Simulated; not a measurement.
# MoIr: the cost of one run

Program: an electronic-structure code. Level of theory: DFT LDA, scalar-relativistic, plane waves, PAW. These are calculated values, not measurements.

## (1) The system as given

It takes space group P-6m2 (No. 187, hexagonal). Conventional cell: a = 2.792 Å, b = 2.792 Å, c = 4.470 Å, α = 90.00°, β = 90.00°, γ = 120.00°. Mo (site symmetry -6m2) has 6 Ir at 2.76 Å and 6 Mo at 2.79 Å as nearest neighbours. Around Ir (site symmetry -6m2) lie 6 Mo at 2.76 Å and 6 Ir at 2.79 Å.

Coordinates:

```
CELL_PARAMETERS angstrom
2.79205 0.00000 0.00000
-1.39603 2.41799 0.00000
0.00000 0.00000 4.46992
ATOMIC_POSITIONS crystal
Mo 0.00000 0.00000 0.00000
Ir 0.33333 0.66667 0.50000
```

Source of the structure: the Materials Project (structure only).

## (2) A first look at the start

Contents of input.yaml:

```yaml
crystal:
  lattice:
    - [2.7920529001, 0.0, 0.0]
    - [-1.39602645, 2.4179887402, 0.0]
    - [0.0, 0.0, 4.469925]
  atoms:
    - { symbol: Mo, position: [0.0, 0.0, 0.0] }
    - { symbol: Ir, position: [0.33333333, 0.66666667, 0.5] }
basis:
  ecutwfc: 420
kpoints:
  mp_grid: { grid: [9, 9, 4] }
hamiltonian:
  xc: lda
scf:
  occupations: { method: gaussian, width: 0.1 }
output:
  forces: true
  stress: true
  eigenvalues: true
```

Run with:

```
$ dft run input.yaml --threads 1 --pin off --max-ram 1228MiB --backend cpu --events-out ev --progress --plain --runs-dir out
```

**Question.** How long does this run take on 1 thread of an x86-64 CPU, shared host, and how much memory does it need?

About 1.1 s, with a peak of 0.36 GiB.
